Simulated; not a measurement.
# GaPH2 (singlet): one geometry, many settings at a displaced geometry (v2), part 2 of 2

Gaussian basis; the settings change from run to run.

## (8) BCCD(T) on UHF/cc-pVDZ

File in.yaml:

```yaml
crystal:
  periodic: [false, false, false]
  atoms:
    - {symbol: P, position_ang: [0.112836, -0.004670, 1.547459]}
    - {symbol: Ga, position_ang: [-0.052038, 0.003704, -0.646849]}
    - {symbol: H, position_ang: [0.024582, -1.399273, -1.413131]}
    - {symbol: H, position_ang: [0.107691, 1.286564, -1.394917]}
basis:
  gaussian: {orbitals: cc-pVDZ}
magnetization: {spin_polarized: true, initial_magnetization: 0}
correlation: {method: bccd_t, electrons: valence}
output: {forces: true}
```

Command:

```console
> dft run in.yaml --threads 1 --pin off --events-out ev --progress --plain --max-ram 2393MiB
```

Log:

```text
Functional definition: HF
  name "HF"
  cite "Fock, Z. Phys. 61, 126 (1930) doi:10.1007/BF01340294"
  parent pbe
  exchange = exact_x
  correlation = 0
600 factors; integrals over basis functions are off by at most 7.8e-4 eV
mean field evaluation 1: about -61633.8594 eV, gradient 6.4e0 eV
mean field evaluation 2: about -61633.8653 eV, gradient 6.4e0 eV
mean field evaluation 4: about -61634.5248 eV, gradient 5.7e-1 eV
mean field evaluation 8: about -61634.5304 eV, gradient 1.2e-3 eV
mean field evaluation 16: about -61635.4609 eV, gradient 2.8e-1 eV
mean field evaluation 32: about -61634.5296 eV, gradient 1.6e-1 eV
mean field evaluation 64: about -61635.2601 eV, gradient 1.6e0 eV
mean field evaluation 96: about -61634.2876 eV, gradient 1.5e0 eV
mean field evaluation 128: about -61635.4623 eV, gradient 2.2e-3 eV
mean field evaluation 160: about -61634.3172 eV, gradient 1.5e0 eV
mean field evaluation 192: about -61627.3845 eV, gradient 1.2e1 eV
mean field evaluation 224: about -61634.3189 eV, gradient 1.2e0 eV
mean field evaluation 256: about -61633.6138 eV, gradient 9.6e-1 eV
mean field evaluation 288: about -61633.9313 eV, gradient 2.1e-4 eV
mean field evaluation 320: about -61633.5277 eV, gradient 1.5e0 eV
mean field evaluation 352: about -61635.3103 eV, gradient 2.8e0 eV
mean field evaluation 384: about -61633.9375 eV, gradient 2.2e-1 eV
mean field evaluation 416: about -61630.7007 eV, gradient 9.8e0 eV
mean field evaluation 448: about -61633.5349 eV, gradient 6.4e-4 eV
mean field evaluation 480: about -61633.3128 eV, gradient 1.8e-2 eV
mean field -61635.46233102 eV, -2265.0614626482 hartree, gradient 2.3e-6 eV, S^2 0.991089; 17 other end points of the search recorded, 0 dependent functions left out
determinant -61635.46233102 eV, -2265.0614626482 hartree, with singles and doubles -61640.85488991 eV, -2265.2596355323 hartree
determinant -61635.43681484 eV, -2265.0605249459 hartree, with singles and doubles -61640.79991214 eV, -2265.2576151364 hartree
determinant -61634.68821419 eV, -2265.0330143794 hartree, with singles and doubles -61640.35272723 eV, -2265.2411813941 hartree
determinant -61633.93127387 eV, -2265.0051973355 hartree, with singles and doubles -61639.45076023 eV, -2265.2080347182 hartree
determinant -61633.31272547 eV, -2264.9824661012 hartree, with singles and doubles -61638.71619371 eV, -2265.1810398965 hartree
determinant -61635.46233102 eV, -2265.0614626482 hartree, with singles and doubles -61640.86874692 eV, -2265.2601447676 hartree
determinant -61635.43681484 eV, -2265.0605249459 hartree, with singles and doubles -61640.82318256 eV, -2265.2584703086 hartree
determinant -61634.68821419 eV, -2265.0330143794 hartree, with singles and doubles -61640.44484350 eV, -2265.2445666044 hartree
14 core orbitals not correlated: weight in the atoms' cores, before any rotation towards them, 1.000 or more for the frozen orbitals, at most 0.000 for the correlated occupied ones
reference -61635.46233102 eV, -2265.0614626482 hartree; 10, 10 occupied and 31, 31 virtual orbitals, 600 factors
second order -4.32573688 eV of doubles, -0.00000000 eV of singles
cycle   1  -5.39568345 eV  change    1.1e-2 eV  update   6.5e-3
cycle   2  -5.39440464 eV  change    1.3e-3 eV  update   2.5e-3
cycle   3  -5.39380387 eV  change    6.0e-4 eV  update   1.8e-3
cycle   4  -5.39474371 eV  change   -9.4e-4 eV  update   1.4e-3
cycle   5  -5.39545829 eV  change   -7.1e-4 eV  update   9.8e-4
cycle   6  -5.39569103 eV  change   -2.3e-4 eV  update   6.0e-4
cycle   7  -5.39620815 eV  change   -5.2e-4 eV  update   4.0e-4
cycle   8  -5.39671086 eV  change   -5.0e-4 eV  update   2.5e-4
cycle   9  -5.39705738 eV  change   -3.5e-4 eV  update   1.5e-4
cycle  10  -5.39720105 eV  change   -1.4e-4 eV  update   7.7e-5
cycle  11  -5.39724682 eV  change   -4.6e-5 eV  update   3.5e-5
cycle  12  -5.39726484 eV  change   -1.8e-5 eV  update   1.5e-5
cycle  13  -5.39726969 eV  change   -4.8e-6 eV  update   7.2e-6
cycle  14  -5.39727128 eV  change   -1.6e-6 eV  update   2.9e-6
cycle  15  -5.39727146 eV  change   -1.8e-7 eV  update   1.6e-6
cycle  16  -5.39727141 eV  change    5.5e-8 eV  update   1.1e-6
cycle  17  -5.39727145 eV  change   -4.4e-8 eV  update   8.5e-7
cycle  18  -5.39727130 eV  change    1.5e-7 eV  update   6.0e-7
cycle  19  -5.39727126 eV  change    3.9e-8 eV  update   4.1e-7
cycle  20  -5.39727136 eV  change   -9.7e-8 eV  update   2.6e-7
cycle  21  -5.39727131 eV  change    5.1e-8 eV  update   1.4e-7
cycle  22  -5.39727125 eV  change    5.3e-8 eV  update   9.8e-8
cycle  23  -5.39727127 eV  change   -1.7e-8 eV  update   7.9e-8
cycle  24  -5.39727125 eV  change    1.6e-8 eV  update   6.9e-8
cycle  25  -5.39727127 eV  change   -1.8e-8 eV  update   6.5e-8
cycle   1  -5.39727137 eV  update   1.3e-7
cycle   2  -5.39727142 eV  change   -4.7e-8 eV  update   8.6e-8
cycle   3  -5.39727145 eV  change   -3.1e-8 eV  update   6.9e-8
cycle   4  -5.39727149 eV  change   -3.9e-8 eV  update   6.1e-8
cycle   5  -5.39727153 eV  change   -4.6e-8 eV  update   5.6e-8
cycle   6  -5.39727159 eV  change   -5.5e-8 eV  update   5.0e-8
cycle   7  -5.39727161 eV  change   -1.7e-8 eV  update   4.6e-8
cycle   8  -5.39727162 eV  change   -1.0e-8 eV  update   4.3e-8
cycle   9  -5.39727161 eV  change    9.4e-9 eV  update   3.9e-8
cycle  10  -5.39727159 eV  change    1.5e-8 eV  update   3.4e-8
cycle  11  -5.39727158 eV  change    1.5e-8 eV  update   2.7e-8
cycle  12  -5.39727157 eV  change    1.0e-8 eV  update   2.1e-8
perturbative correction -0.23465455 eV, -0.0086233957 hartree
WARN: the results are in doubt because among natural orbitals full CI differs from the method by +0.771 eV
the calculation of the forces begins
Total energy: -61641.09425714 eV, -2265.2684321156 hartree
Atom 0 at     0.112836    -0.004670     1.547459 Å, force     0.015740    -0.015302     2.001017 eV/Å
Atom 1 at    -0.052038     0.003704    -0.646849 Å, force     0.229872    -1.377054    -1.373990 eV/Å
Atom 2 at     0.024582    -1.399273    -1.413131 Å, force    -0.190534     0.280945     0.096480 eV/Å
Atom 3 at     0.107691     1.286564    -1.394917 Å, force    -0.055078     1.111412    -0.723507 eV/Å
Dipole moment:    -0.089499     0.042825    -0.063624 e Å
In doubt: among natural orbitals full CI differs from the method by +0.771 eV
```

Run time: 45 s. Hardware: 1 thread of Arm Neoverse V2, shared host; peak memory 0.31 GiB.

From the report: ⟨S²⟩ of the determinant 0.991 (pure singlet: 0.00); correlation -5.6319 eV; largest double amplitude 0.14. The determinant is far from a pure spin state, so its energy mixes those of several spin states (harmless only where they are near-degenerate, as at dissociation). Mind the lines of doubt at the end of the log.

## (9) CCSDT(Q) on RHF/cc-pVDZ

Changes to in.yaml since step 8:

```diff
@@ -9,4 +9,5 @@
   gaussian: {orbitals: cc-pVDZ}
-magnetization: {spin_polarized: true, initial_magnetization: 0}
-correlation: {method: bccd_t, electrons: valence}
+magnetization: {spin_polarized: false}
+correlation: {method: ccsdt_q, electrons: outside_noble_gas}
+scf: {lower_state_search: off}
 output: {forces: true}
```

Same command.

Log:

```text
Functional definition: HF
  name "HF"
  cite "Fock, Z. Phys. 61, 126 (1930) doi:10.1007/BF01340294"
  parent pbe
  exchange = exact_x
  correlation = 0
these checks for a lower state are left out or cut short: starts, cluster_reference, orbital_swaps, neighbouring_geometries, increment
1081 factors; integrals over basis functions are off by at most 1.9e-7 eV
mean field evaluation 1: about -61633.8585 eV, gradient 9.1e0 eV
mean field evaluation 2: about -61633.8654 eV, gradient 9.1e0 eV
mean field evaluation 4: about -61634.5248 eV, gradient 8.1e-1 eV
mean field evaluation 8: about -61634.5306 eV, gradient 1.0e-3 eV
mean field -61634.53057789 eV, -2265.0272213520 hartree, gradient 1.8e-6 eV, S^2 0.000000; 0 other end points of the search recorded, 0 dependent functions left out; unrestricted orbitals would lower it
19 core orbitals not correlated: weight in the atoms' cores, before any rotation towards them, 0.998 or more for the frozen orbitals, at most 0.002 for the correlated occupied ones
reference -61634.53057789 eV, -2265.0272213520 hartree; 5, 5 occupied and 31, 31 virtual orbitals, 1081 factors
second order -4.20150478 eV of doubles, -0.00000000 eV of singles
cycle   1  -4.93587157 eV  change   -7.3e-1 eV  update   8.9e-2
cycle   2  -5.35043362 eV  change   -4.1e-1 eV  update   4.5e-2
cycle   3  -5.47819766 eV  change   -1.3e-1 eV  update   3.0e-2
cycle   4  -5.49215876 eV  change   -1.4e-2 eV  update   1.8e-2
cycle   5  -5.50024043 eV  change   -8.1e-3 eV  update   1.2e-2
cycle   6  -5.51252755 eV  change   -1.2e-2 eV  update   8.2e-3
cycle   7  -5.51641863 eV  change   -3.9e-3 eV  update   5.6e-3
cycle   8  -5.51957672 eV  change   -3.2e-3 eV  update   4.2e-3
cycle   9  -5.52543343 eV  change   -5.9e-3 eV  update   3.1e-3
cycle  10  -5.52295344 eV  change    2.5e-3 eV  update   1.9e-3
cycle  11  -5.52383720 eV  change   -8.8e-4 eV  update   1.1e-3
cycle  12  -5.52443054 eV  change   -5.9e-4 eV  update   5.3e-4
cycle  13  -5.52469045 eV  change   -2.6e-4 eV  update   3.0e-4
cycle  14  -5.52498227 eV  change   -2.9e-4 eV  update   1.5e-4
cycle  15  -5.52500979 eV  change   -2.8e-5 eV  update   7.9e-5
cycle  16  -5.52495055 eV  change    5.9e-5 eV  update   5.0e-5
cycle  17  -5.52493513 eV  change    1.5e-5 eV  update   3.3e-5
cycle  18  -5.52493259 eV  change    2.5e-6 eV  update   2.2e-5
cycle  19  -5.52494668 eV  change   -1.4e-5 eV  update   1.5e-5
cycle  20  -5.52495652 eV  change   -9.8e-6 eV  update   1.0e-5
cycle  21  -5.52495519 eV  change    1.3e-6 eV  update   7.8e-6
cycle  22  -5.52495035 eV  change    4.8e-6 eV  update   6.2e-6
cycle  23  -5.52494804 eV  change    2.3e-6 eV  update   5.1e-6
cycle  24  -5.52494849 eV  change   -4.5e-7 eV  update   4.3e-6
cycle  25  -5.52495213 eV  change   -3.6e-6 eV  update   3.6e-6
cycle  26  -5.52495656 eV  change   -4.4e-6 eV  update   2.9e-6
cycle  27  -5.52495741 eV  change   -8.5e-7 eV  update   2.4e-6
cycle  28  -5.52495794 eV  change   -5.3e-7 eV  update   2.0e-6
cycle  29  -5.52495811 eV  change   -1.7e-7 eV  update   1.7e-6
cycle  30  -5.52495750 eV  change    6.1e-7 eV  update   1.3e-6
cycle  31  -5.52495749 eV  change    8.5e-9 eV  update   9.8e-7
cycle  32  -5.52495727 eV  change    2.2e-7 eV  update   7.3e-7
cycle  33  -5.52495685 eV  change    4.2e-7 eV  update   4.9e-7
cycle  34  -5.52495617 eV  change    6.8e-7 eV  update   3.4e-7
perturbative correction -0.01795567 eV, -0.0006598586 hartree
the calculation of the forces begins
Total energy: -61640.07348972 eV, -2265.2309196048 hartree
Atom 0 at     0.112836    -0.004670     1.547459 Å, force    -0.041459    -0.030898     1.061010 eV/Å
Atom 1 at    -0.052038     0.003704    -0.646849 Å, force     0.238830    -1.402948    -0.394423 eV/Å
Atom 2 at     0.024582    -1.399273    -1.413131 Å, force    -0.175130     0.077189     0.103431 eV/Å
Atom 3 at     0.107691     1.286564    -1.394917 Å, force    -0.022241     1.356657    -0.770017 eV/Å
Dipole moment:    -0.062507     0.035760    -0.010169 e Å
Checks for a lower state left out: starts, cluster_reference, orbital_swaps, neighbouring_geometries, increment
```

Wall time 58 s (1 thread of Arm Neoverse V2, shared host); peak memory 0.6 GiB.

From the report: correlation -5.5429 eV; T1 0.027; largest double amplitude 0.23.

## (10) All runs side by side

 † marks a result that the program doubts.

```tsv
level	correlated	functions	energy (eV)	time
BCCD on RHF/cc-pVDZ	valence	55	-61640.4431	4.6 s
CCSDT/STO-3G (on B3LYP orbitals) †	outside noble gas	29	-60923.7335	3.6 s
MP2 on RHF/6-31G*	valence	58	-61636.1085	0.84 s
CCSD(T)/6-31G (on PBE orbitals)	outside noble gas	46	-61627.8572	3.2 s
CCSDT(Q) on RHF/def2-SVP	outside noble gas	60	-61631.1753	18 s
CASSCF(4,9)/6-31G		46	-61626.3790	9 s
BCCD(T) on UHF/cc-pVDZ †	valence	55	-61641.0943	45 s
CCSDT(Q) on RHF/cc-pVDZ	outside noble gas	55	-61640.0735	58 s
```

## (11) Summary of results

This closing draws on all 2 parts.

| quantity | value |
| --- | --- |
| runs | 8 |
| quickest | MP2 on RHF/6-31G*, 0.84 s |
| slowest | CCSDT(Q) on RHF/cc-pVDZ, 58 s |

In words: Total energies in different bases, with other cores or another treatment of relativity can't be set against each other. CCSDT(Q) on RHF/cc-pVDZ took 68 times as long as MP2 on RHF/6-31G*; the jobs differ in more than the method.
